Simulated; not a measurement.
# Ti: a frozen normal mode, part 2 of 2

Aim: for Ti, freeze in mode 16 at growing amplitude.

DFT r2SCAN, scalar-relativistic, plane waves, PAW. Earlier steps stand in the parts before.

## Step 9: At x = 0.188 Å

The input, input.yaml:

```yaml
crystal:
  lattice:
    - [0.0, 0.0, 2.8245629368]
    - [4.5680217062, 0.0, 0.0]
    - [0.0, 7.9120456853, 0.0]
  atoms:
    - { symbol: Ti, position: [0.0, 0.5, 0.5236980431] }
    - { symbol: Ti, position: [0.0, 0.0, -0.0236980431] }
    - { symbol: Ti, position: [0.5, 0.0, 0.3479020615] }
    - { symbol: Ti, position: [0.5, 0.5, 0.8187646051] }
    - { symbol: Ti, position: [0.5, 0.5, 0.1520979385] }
    - { symbol: Ti, position: [0.5, 0.0, 0.6812353949] }
basis:
  ecutwfc: 500
kpoints:
  mp_grid: { grid: [16, 10, 6] }
hamiltonian:
  xc: r2scan
scf:
  occupations: { method: gaussian, width: 0.15 }
output:
  forces: true
  stress: true
  eigenvalues: true
  write_density: true
  write_potential: true
  elf: true
  volumetric_format: npy
```

On the command line:

```
> dft run input.yaml --threads 2 --pin off --max-ram 5120MiB --backend cpu --events-out ev --progress --plain --runs-dir out
```

Standard output:

```text
Warning: RAYON_NUM_THREADS=2 ignored (pool sized by the plan → 2); use --threads N
Engine: dft, x86_64-unknown-linux-gnu
Pseudopotentials: kind: paw
Pseudopotential: Ti, paw, valence charge 12, recommended cutoff 500 eV (meta_gga), Ti.paw
Functional definition: r2SCAN
  parameter k0 = 0.174
  parameter k1 = 0.065
  parameter a1 = 4.9479
  exchange = r2scan_x(k0 = k0, k1 = k1, a1 = a1)
  correlation = r2scan_c
Crystal: 6 atoms, lattice volume = 102.086 Å³
Basis set: ecut = 500 eV, 2599 PW (Γ), exchange–correlation on 96×144×240 points (64 copies of the dense FFT grid, shifted against one another)
Bands: 44, of which v1, the nominal top of the filled ones, is band 36 counted from 1 (35 counted from 0)
Symmetry: 8 space group operations
Space group: Pmma (ITA 51), of the structure as read, at distance tolerance 4.7e-5 Å
k-points: 216 of 960
Non-local potential: Ti, projectors of the file, l = 0: 3, l = 1: 2, l = 2: 3, l = 3: 1
PAW form: soft (Blöchl's): semilocal exchange-correlation on the pseudo side does not see the compensation charge
PAW frozen core: Ti, regenerated for the run's functional (the file was generated under x = pbe(κ = 0.804, μ = 0.2195149727645171), c = pbe(β = 0.06672455060314922))
PAW one-centre angular grid: Ti, 590 points (default); XC on 160 Gauss nodes
Initial density: superposition of atomic densities (neutral atoms: chi_scale 0, normalization atom), corrected by the library's trained network
Initial wavefunctions: pseudopotential atomic-orbital guess
Functional: x = r2scan, c = r2scan; τ floored in thin density (d = 2e-4 eV/Å³)
SCF iter   1: F=—  HF=-15025.685699 eV  |F-HF|=—  |Δ(HF+E_count)|=         —  Δρ=1.82e-2  dr2=3.62e-1  dr2_τ=5.82e-2  ethr=1.77e-3  ⟨swp⟩=6.4  Hψ=38171  notcnv=0
preconditioner: auto → Kerker (q_TF=auto, 2.574 Å⁻¹)  [metal: Δε(μ)=0.002 eV  Ē_g=2.778 eV  σ=0.150 eV  W_gap=0.01  n_scr=22 (ndim 8)  ℏωp=18.0 eV  f_vac=0.000  D(μ)=4.64/eV (n_scr^D=48)]
SCF iter   2: F=—  HF=-15025.826522 eV  |F-HF|=—  |Δ(HF+E_count)|=   1.41e-1  Δρ=7.84e-3  dr2=8.57e-2  dr2_τ=4.18e-3  ethr=5.03e-4  ⟨swp⟩=2.6  Hψ=19645  notcnv=0  defer=182
SCF iter   3: F=—  HF=-15025.828649 eV  |F-HF|=—  |Δ(HF+E_count)|=   2.13e-3  Δρ=8.21e-3  dr2=1.39e-1  dr2_τ=5.92e-3  ethr=1.19e-4  ⟨swp⟩=2.0  Hψ=13250  notcnv=0  defer=182
SCF iter   4: F=—  HF=-15025.822232 eV  |F-HF|=—  |Δ(HF+E_count)|=   6.42e-3  Δρ=2.46e-3  dr2=6.38e-3  dr2_τ=4.62e-4  ethr=1.19e-4  ⟨swp⟩=2.0  Hψ=12575  notcnv=0  defer=182
SCF iter   5: F=—  HF=-15025.824042 eV  |F-HF|=—  |Δ(HF+E_count)|=   1.81e-3  Δρ=7.75e-4  dr2=1.52e-3  dr2_τ=3.49e-5  ethr=8.85e-6  ⟨swp⟩=2.0  Hψ=11911  notcnv=0  defer=182
SCF iter   6: F=—  HF=-15025.824067 eV  |F-HF|=—  |Δ(HF+E_count)|=   2.52e-5  Δρ=4.27e-4  dr2=2.95e-4  dr2_τ=1.30e-5  ethr=2.11e-6  ⟨swp⟩=2.0  Hψ=11049  notcnv=0  defer=182
SCF iter   7: F=—  HF=-15025.824073 eV  |F-HF|=—  |Δ(HF+E_count)|=   5.93e-6  Δρ=1.02e-4  dr2=1.28e-5  dr2_τ=4.17e-7  ethr=4.10e-7  ⟨swp⟩=2.0  Hψ=10900  notcnv=0  defer=182
SCF iter   8: F=—  HF=-15025.824076 eV  |F-HF|=—  |Δ(HF+E_count)|=   2.31e-6  Δρ=3.18e-5  dr2=1.20e-6  dr2_τ=3.10e-8  ethr=1.78e-8  ⟨swp⟩=2.0  Hψ=11744  notcnv=0  defer=184
SCF iter   9: F=—  HF=-15025.824076 eV  |F-HF|=—  |Δ(HF+E_count)|=   2.97e-7  Δρ=1.09e-5  dr2=3.55e-7  dr2_τ=5.54e-9  ethr=1.66e-9  ⟨swp⟩=2.0  Hψ=11742  notcnv=0  defer=184
SCF iter  10: F=-15025.824076 eV  HF=-15025.824076 eV  |F-HF|=8.80e-9  |Δ(HF+E_count)|=   2.77e-9  Δρ=2.08e-6  dr2=1.11e-8  dr2_τ=2.07e-10  ethr=1.39e-10  ⟨swp⟩=9.6  Hψ=51844  notcnv=0
SCF 1 converged in 10 iterations: F = -15025.824076 eV  dr2 = 1.11e-8
SCF converged after 10 iterations
Free energy (F): -15025.824076 eV
Harris-Foulkes:  -15025.824076 eV  (|F-HF|=8.80e-9)
Internal energy: -15025.768903 eV  (E = F + TS)
E sigma→0 (E₀):  -15025.796490 eV
Entropy (-TS):   -0.055173 eV (-9.195 meV/atom)
Fermi energy:    13.601889 eV
--- Per-component energies (eV) ---
  E_band       = -1003.334558
  E_kinetic    = 1639.637378
  E_local      = -4971.824744  (includes V_loc(G=0)·N_el)
  E_nonlocal   = 45.508465
  E_hartree    = 2054.881669
  E_xc         = -558.305705
  E_vxc        = -798.159213  (∫ρ·V_xc dr)
  E_paw        = -6341.856339  (= ΣΔE_a)
  E_vpaw       = -1083.182877  (= ΣTr[D̂ρ^β])
  E_aug_tail   = 0.000580  (compensation charges beyond the density's cutoff)
  E_vtau       = 54.926288  (kinetic-family band-sum trace: ∫τ·v_τ [+ j·A + Jᵃ·Aᵃ] dr)
  E_ewald      = -6892.289465
  E_core_change = -1.520743  (= ΣΔE_core)
  E_smearing   = -0.055173  (= −TS)
  E_closure    = 0.000000  (closes the sum)
  Σ components = -15025.824076   (vs F -15025.824076, Δ=0.00e0)
--- Forces (eV/Å), atoms counted from 1 ---
  atom   1  Ti     0.00000000    -1.59873246    -0.00000000
  atom   2  Ti     0.00000000     1.59873246     0.00000000
  atom   3  Ti     0.00000000    -0.61122802    -0.00000000
  atom   4  Ti     0.00000000     1.38465110     0.00000000
  atom   5  Ti     0.00000000     0.61122802     0.00000000
  atom   6  Ti     0.00000000    -1.38465110    -0.00000000
  max |Σ_I F_I| component: 2.22e-16 eV/Å
--- Stress (GPa, compression-positive) ---
        1.131299      -0.000000      -0.000000
       -0.000000       3.484981       0.000000
       -0.000000       0.000000       1.011663
  P = ⅓ Tr σ = 1.8760 GPa (18.760 kbar)
--- Band table (eV; the first three rows and the last of 216) ---
  k-point 0: bands = ["-45.6136", "-45.5838", "-45.4798", "-45.4155", "-45.2761", "-45.1016", "-21.1318", "-20.9566", "-20.9408", "-20.8703", "-20.8549", "-20.7918", "-20.7276", "-20.6076", "-20.5120", "-20.4525", "-20.4427", "-20.3923", "-20.3551", "-20.3217", "-20.2135", "-20.1776", "-20.1293", "-19.9626", "7.0833", "9.6139", "9.7866", "10.8716", "11.4391", "12.6526", "12.7570", "12.7882", "12.8070", "13.1572", "13.3217", "13.3606", "13.6948", "13.7250", "14.3098", "14.4246", "14.5949", "14.6230", "15.0491", "15.2135"]
  k-point 1: bands = ["-45.6121", "-45.5852", "-45.4804", "-45.4153", "-45.2756", "-45.1017", "-21.1268", "-20.9754", "-20.9459", "-20.9185", "-20.8027", "-20.7888", "-20.6939", "-20.6182", "-20.5096", "-20.4568", "-20.4411", "-20.3909", "-20.3546", "-20.3235", "-20.2134", "-20.1887", "-20.1294", "-19.9626", "7.1664", "9.0113", "10.3857", "10.9506", "11.4502", "12.5033", "12.5827", "12.7511", "12.8427", "13.1184", "13.1762", "13.5844", "13.7824", "13.8216", "14.3291", "14.4469", "14.4623", "14.6378", "15.1003", "15.1624"]
  k-point 2: bands = ["-45.6085", "-45.5886", "-45.4817", "-45.4150", "-45.2746", "-45.1020", "-21.1150", "-20.9937", "-20.9723", "-20.9619", "-20.7654", "-20.7449", "-20.6472", "-20.6461", "-20.5036", "-20.4663", "-20.4381", "-20.3885", "-20.3536", "-20.3237", "-20.2151", "-20.2132", "-20.1296", "-19.9626", "7.4064", "8.3938", "10.9361", "11.1959", "11.4727", "12.1278", "12.4778", "12.5239", "12.7987", "12.9573", "13.3768", "13.7353", "13.9420", "13.9737", "14.1721", "14.3746", "14.4855", "14.6717", "15.0884", "15.1294"]
  k-point 215: bands = ["-45.5232", "-45.5232", "-45.3980", "-45.3980", "-45.1397", "-45.1397", "-21.0494", "-21.0494", "-20.9799", "-20.9799", "-20.8344", "-20.8344", "-20.8304", "-20.8304", "-20.7155", "-20.7155", "-20.5388", "-20.5388", "-20.5030", "-20.5030", "-20.4375", "-20.4375", "-20.1073", "-20.1073", "10.8935", "10.8935", "11.3311", "11.3311", "11.8630", "11.8630", "12.1465", "12.1465", "12.7381", "12.7381", "13.0235", "13.0235", "14.0323", "14.0323", "14.5914", "14.5914", "14.5967", "14.5967", "14.8470", "14.8470"]
```

Run time: 59 s. Hardware: 2 threads of Oxide Virtual Turin-like (Zen 5), shared host; peak memory 1.2 GiB.

Density in a lattice plane of the grid's cell (edges 4.57 and 7.91 Å, at 0.500 of the third edge), which holds Ti.

Values in e/Å³, 12 rows by 6 columns:
```
0.24 0.24 0.33 1.43 0.33 0.24
0.32 0.26 1.48 9.65 1.48 0.26
4.38 0.54 0.55 4.22 0.55 0.54
9.80 1.42 0.26 0.31 0.26 1.42
1.49 0.33 0.24 0.24 0.24 0.33
0.21 0.22 0.21 0.19 0.21 0.22
4.50 0.56 0.19 0.18 0.19 0.56
9.79 1.35 0.18 0.18 0.18 1.35
1.22 0.27 0.27 1.17 0.27 0.27
0.18 0.18 1.40 9.64 1.40 0.18
0.18 0.19 0.56 4.34 0.56 0.19
0.19 0.21 0.22 0.21 0.22 0.21
```
Columns run along the first of these edges and rows up along the second, over one cell in 6 and 12 even steps from the bottom left corner. Atoms in the plane (fractional): Ti at (0.00, 0.35), Ti at (0.50, 0.82), Ti at (0.50, 0.15), Ti at (0.00, 0.68).

ELF in the same plane.

Values, 12 rows by 6 columns:
```
0.42 0.66 0.21 0.45 0.21 0.66
0.35 0.51 0.46 0.10 0.46 0.51
0.63 0.20 0.21 0.63 0.21 0.20
0.07 0.45 0.50 0.36 0.50 0.45
0.46 0.20 0.66 0.43 0.66 0.20
0.08 0.47 0.54 0.15 0.54 0.47
0.63 0.25 0.59 0.52 0.59 0.25
0.06 0.44 0.44 0.48 0.44 0.44
0.46 0.12 0.12 0.45 0.12 0.12
0.47 0.44 0.45 0.10 0.45 0.44
0.52 0.59 0.26 0.63 0.26 0.59
0.14 0.55 0.46 0.09 0.46 0.55
```
Columns run along the first of these edges and rows up along the second, over one cell in 6 and 12 even steps from the bottom left corner. Atoms in the plane (fractional): Ti at (0.00, 0.35), Ti at (0.50, 0.82), Ti at (0.50, 0.15), Ti at (0.00, 0.68).

Both are smooth fields of the valence electrons: close to the nuclei they are not physical.

The highest ELF values outside the cores: 0.82 between the atoms, 1.9 Å from Ti.

## Step 10: Point x = 0.113 Å

The input, input.yaml:

```yaml
crystal:
  lattice:
    - [0.0, 0.0, 2.8245629368]
    - [4.5680217062, 0.0, 0.0]
    - [0.0, 7.9120456853, 0.0]
  atoms:
    - { symbol: Ti, position: [0.0, 0.5, 0.5142188259] }
    - { symbol: Ti, position: [0.0, 0.0, -0.0142188259] }
    - { symbol: Ti, position: [0.5, 0.0, 0.3420745702] }
    - { symbol: Ti, position: [0.5, 0.5, 0.8245920964] }
    - { symbol: Ti, position: [0.5, 0.5, 0.1579254298] }
    - { symbol: Ti, position: [0.5, 0.0, 0.6754079036] }
basis:
  ecutwfc: 500
kpoints:
  mp_grid: { grid: [16, 10, 6] }
hamiltonian:
  xc: r2scan
scf:
  occupations: { method: gaussian, width: 0.15 }
output:
  forces: true
  stress: true
  eigenvalues: true
```

On the command line:

```
> dft run input.yaml --threads 2 --pin off --max-ram 5120MiB --backend cpu --events-out ev --progress --plain --runs-dir out
```

Standard output, shortened:

```text
Warning: RAYON_NUM_THREADS=2 ignored (pool sized by the plan → 2); use --threads N
[...]
[... 3 set-up lines as earlier in the session ...]
[...]
Crystal: 6 atoms, lattice volume = 102.086 Å³
Basis set: ecut = 500 eV, 2599 PW (Γ), exchange–correlation on 96×144×240 points (64 copies of the dense FFT grid, shifted against one another)
Bands: 44, of which v1, the nominal top of the filled ones, is band 36 counted from 1 (35 counted from 0)
[... 2 set-up lines as earlier in the session ...]
k-points: 216 of 960
[...]
SCF iter   1: F=—  HF=-15026.031606 eV  |F-HF|=—  |Δ(HF+E_count)|=         —  Δρ=1.86e-2  dr2=3.46e-1  dr2_τ=5.58e-2  ethr=1.77e-3  ⟨swp⟩=6.2  Hψ=37676  notcnv=0
[...]
SCF iter  10: F=-15026.158183 eV  HF=-15026.158183 eV  |F-HF|=1.40e-8  |Δ(HF+E_count)|=   7.53e-9  Δρ=2.39e-6  dr2=1.63e-8  dr2_τ=2.04e-10  ethr=1.39e-10  ⟨swp⟩=3.0  Hψ=25689  notcnv=0
[...]
SCF converged after 10 iterations
Free energy (F): -15026.158183 eV
[...]
E sigma→0 (E₀):  -15026.130378 eV
Entropy (-TS):   -0.055610 eV (-9.268 meV/atom)
Fermi energy:    13.611338 eV
[...]
--- Forces (eV/Å), atoms counted from 1 ---
  atom   1  Ti     0.00000000    -0.94278755    -0.00000000
  atom   2  Ti     0.00000000     0.94278755     0.00000000
  atom   3  Ti     0.00000000    -0.43135554    -0.00000000
  atom   4  Ti     0.00000000     0.72348686     0.00000000
  atom   5  Ti     0.00000000     0.43135554     0.00000000
  atom   6  Ti     0.00000000    -0.72348686    -0.00000000
[...]
--- Stress (GPa, compression-positive) ---
        0.340423      -0.000000      -0.000000
       -0.000000       1.312978       0.000000
       -0.000000       0.000000       0.364222
  P = ⅓ Tr σ = 0.6725 GPa (6.725 kbar)
--- Band table (eV; the first three rows and the last of 216) ---
[...]
```

Run time: 39 s. Hardware: 2 threads of Oxide Virtual Turin-like (Zen 5), shared host; peak memory 1.2 GiB.

## Step 11: x = 0.037 Å

The input, input.yaml:

```yaml
crystal:
  lattice:
    - [0.0, 0.0, 2.8245629368]
    - [4.5680217062, 0.0, 0.0]
    - [0.0, 7.9120456853, 0.0]
  atoms:
    - { symbol: Ti, position: [0.0, 0.5, 0.5047396086] }
    - { symbol: Ti, position: [0.0, 0.0, -0.0047396086] }
    - { symbol: Ti, position: [0.5, 0.0, 0.3362470789] }
    - { symbol: Ti, position: [0.5, 0.5, 0.8304195877] }
    - { symbol: Ti, position: [0.5, 0.5, 0.1637529211] }
    - { symbol: Ti, position: [0.5, 0.0, 0.6695804123] }
basis:
  ecutwfc: 500
kpoints:
  mp_grid: { grid: [16, 10, 6] }
hamiltonian:
  xc: r2scan
scf:
  occupations: { method: gaussian, width: 0.15 }
output:
  forces: true
  stress: true
  eigenvalues: true
```

On the command line:

```
> dft run input.yaml --threads 2 --pin off --max-ram 5120MiB --backend cpu --events-out ev --progress --plain --runs-dir out
```

Standard output, shortened:

```text
[...]
SCF converged after 10 iterations
Free energy (F): -15026.323592 eV
[...]
E sigma→0 (E₀):  -15026.296958 eV
Entropy (-TS):   -0.053267 eV (-8.878 meV/atom)
Fermi energy:    13.618318 eV
[...]
--- Forces (eV/Å), atoms counted from 1 ---
  atom   1  Ti     0.00000000    -0.31539550    -0.00000000
  atom   2  Ti     0.00000000     0.31539550     0.00000000
  atom   3  Ti     0.00000000    -0.17674407    -0.00000000
  atom   4  Ti     0.00000000     0.21032750     0.00000000
  atom   5  Ti     0.00000000     0.17674407     0.00000000
  atom   6  Ti     0.00000000    -0.21032750    -0.00000000
[...]
--- Stress (GPa, compression-positive) ---
        0.004372      -0.000000      -0.000000
       -0.000000       0.110687       0.000000
       -0.000000       0.000000       0.080680
  P = ⅓ Tr σ = 0.0652 GPa (0.652 kbar)
--- Band table (eV; the first three rows and the last of 216) ---
[...]
```

It took 28 s on 2 threads of Oxide Virtual Turin-like (Zen 5), shared host; peak memory 1.2 GiB.

## Step 12: Results of the scan

Collected from the runs (energy zero: the undisturbed cell):

| x (Å) | ΔE (meV/cell) | force along the mode (eV/Å) | pressure (GPa) |
| --- | --- | --- | --- |
| -0.300 | 1380.8 | 9.755 | 4.8 |
| -0.150 | 331.3 | 4.442 | 1.2 |
| 0.000 | 0.0 | 0.000 | 0.0 |
| 0.037 | 20.8 | -1.107 | 0.1 |
| 0.075 | 82.9 | -2.205 | 0.3 |
| 0.113 | 186.2 | -3.306 | 0.7 |
| 0.188 | 520.3 | -5.651 | 1.9 |
| 0.225 | 756.2 | -6.945 | 2.7 |
| 0.263 | 1042.2 | -8.317 | 3.7 |

Not run, since symmetry makes them alike: 0.300 repeats -0.300, -0.225 repeats 0.225, 0.150 repeats -0.150, -0.075 repeats 0.075. Energy, pressure and gap are the same there.

## Step 13: Summary of results

The summary covers parts 1 to 2.

```
                                          quantity     value
                   harmonic wavenumber of the mode  219 cm⁻¹
the same from the force at an amplitude of 0.037 Å  218 cm⁻¹
```

The force at the smallest amplitude gives 218 cm⁻¹ against 219 cm⁻¹ from the phonon run, so the curve is close to a parabola there. No sampled point lies below the undisturbed cell.
